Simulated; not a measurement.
IrRu:

```
Ir Ru
1.0
     1.34814    0.77835    4.42578
    -1.34814    0.77835    4.42578
     0.00000   -1.55670    4.42578
Ir Ru
1 1
Direct
  0.00000 0.00000 0.00000
  0.50000 0.50000 0.50000
```

The cell comes from a database or a generator and needn't be the stable form of this composition.

* Program: an electronic-structure code
* Task: relaxation of cell and atoms
* Functional: HSE06
* Potentials or basis: built-in PAW
* Cutoff: 420 eV (not typed: the program's choice for these potentials)
* k mesh: 6 × 6 × 6
* Occupations: fermi-dirac, width 0.05 eV
* Spin: no spin polarisation

At the start: volume 13.93 Å³/atom.

Problem. Where does the relaxation end?

Solution. It ends after 5 steps and the volume is 13.68 Å³/atom (-1.8 %); space group R-3m (No. 166, to 0.05 Å).

The path:
```csv
step,energy change (eV),largest force (eV/Å),volume (Å³)
1,0.0000,0.0000,27.86
2,-0.0179,0.0000,27.42
3,-0.0181,0.0000,27.36
4,-0.0181,0.0000,27.36
5,-0.0178,0.0000,27.36
```

Final structure:
```cif
data_structure
_symmetry_space_group_name_H-M 'P 1'
_symmetry_Int_Tables_number 1
_cell_length_a 4.6244
_cell_length_b 4.6244
_cell_length_c 4.6244
_cell_angle_alpha 33.861
_cell_angle_beta 33.861
_cell_angle_gamma 33.861
_cell_volume 27.36
loop_
_atom_site_label
_atom_site_type_symbol
_atom_site_fract_x
_atom_site_fract_y
_atom_site_fract_z
_atom_site_occupancy
Ir1 Ir 0.00000 0.00000 0.00000 1
Ru1 Ru 0.50000 0.50000 0.50000 1
```

Caveat: the k mesh is coarse (spacing up to 0.46 Å⁻¹), so the values aren't converged, least of all with exact exchange; the plane-wave basis is chosen anew once the cell has moved, so the energies of steps on either side of that aren't comparable; the PAW data sets come from PBE, with cores solved anew for the run's functional, which leaves a small shift of forces and pressure.

Run time: the HSE06 cell relaxation behind this (2 atoms in its input) took 2.1 min (wall time) on one NVIDIA H100 GPU, with 2 threads of AMD EPYC 7R13 (Zen 3). The host was shared, and the program was a development build.
